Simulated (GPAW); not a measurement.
Runs of GPAW 26.7.0 on As2S. It takes space group I4_1/amd (No. 141, tetragonal). The conventional cell has a = 7.013 Å, b = 7.013 Å, c = 4.972 Å, α = 90.00°, β = 90.00°, γ = 90.00°. As (site symmetry 2/m) is surrounded by 2 S at 2.56 Å and 4 As at 2.77 Å. S (site symmetry -4m2) has 4 As at 2.56 Å as nearest neighbours. The cell comes from a database or a generator and needn't be the stable form of this composition.

| task | level | potentials or basis | cell | k mesh | band path | band points | optimizer | fmax | max steps | gap on the mesh (eV) | pressure (GPa) | relaxed volume (Å³/atom) |
| --- | --- | --- | --- | --- | --- | --- | --- | --- | --- | --- | --- | --- |
| band structure | PBEsol | PAW data sets generated in the run's folder for this functional, pw | as given | 5 × 5 × 5 | GXMGZPNZ1M,XP | 60 | - | - | - | - | -3.1 | - |
| band structure | PBE | GPAW PAW data sets (gpaw-data 1.2.1), pw | as given | 5 × 5 × 5 | GXMGZPNZ1M,XP | 60 | - | - | - | - | (b) | - |
| relaxation of cell and atoms | PBEsol+D3(BJ) | PAW data sets generated in the run's folder for this functional, pw | relaxed | 5 × 5 × 5 | - | - | BFGS | 0.02 eV/Å | 60 | none | -0.1 | 18.95 |
| band structure | LDA | the program's PAW data sets (release 1.2.1) made for this functional, pw | as given | 5 × 5 × 5 | GXMGZPNZ1M,XP | 60 | - | - | - | - | (a) | - |
| single point | PBEsol | PAW data sets generated in the run's folder for this functional, pw | as given | 7 × 7 × 7 | - | - | - | - | - | none | -3.1 | - |
| relaxation of cell and atoms | PBEsol+D3(BJ)+ATM | PAW data sets generated in the run's folder for this functional, pw | relaxed | 5 × 5 × 5 | - | - | BFGS | 0.02 eV/Å | 60 | none | 0.0 | 19.02 |
| relaxation of cell and atoms | PBEsol | PAW data sets generated in the run's folder for this functional, pw | relaxed | 5 × 5 × 5 | - | - | BFGS | 0.02 eV/Å | 60 | 0.07 | -0.2 | 19.61 |

Alike in all rows: no spin polarisation; cutoff (eV) 600; smearing fermi-dirac 0.05 eV.

Task: Fill in the values left out.

Result: (a) -4.6; (b) 0.4.

Caveats: the real-space grid changes only in steps as the cell moves (some runs); pairwise dispersion overbinds metals, which lowers pressure and volume (some runs); an odd mesh through Γ misses points on the zone boundary, where band edges often lie (some runs).

A k mesh can miss the band edges, and the runs leave out spin-orbit coupling on As.

A gap of «none» marks a metal or a gap under the smearing width.

Not every run made on this cell is shown here.

Run times: 7 timed runs behind this (inputs of 6 atoms) took 68 s to 4.8 min of wall time each (median 2 min), on one thread of Arm Neoverse V1 or Arm Neoverse V2. For example: PBEsol single point, 68 s; LDA band structure, 1.9 min; PBEsol band structure, 2 min; PBE band structure, 2 min; PBEsol+D3(BJ) cell relaxation, 4.3 min; PBEsol cell relaxation, 4.6 min. The times give a sense of scale, and aren't a controlled comparison. The hosts were shared with other jobs.
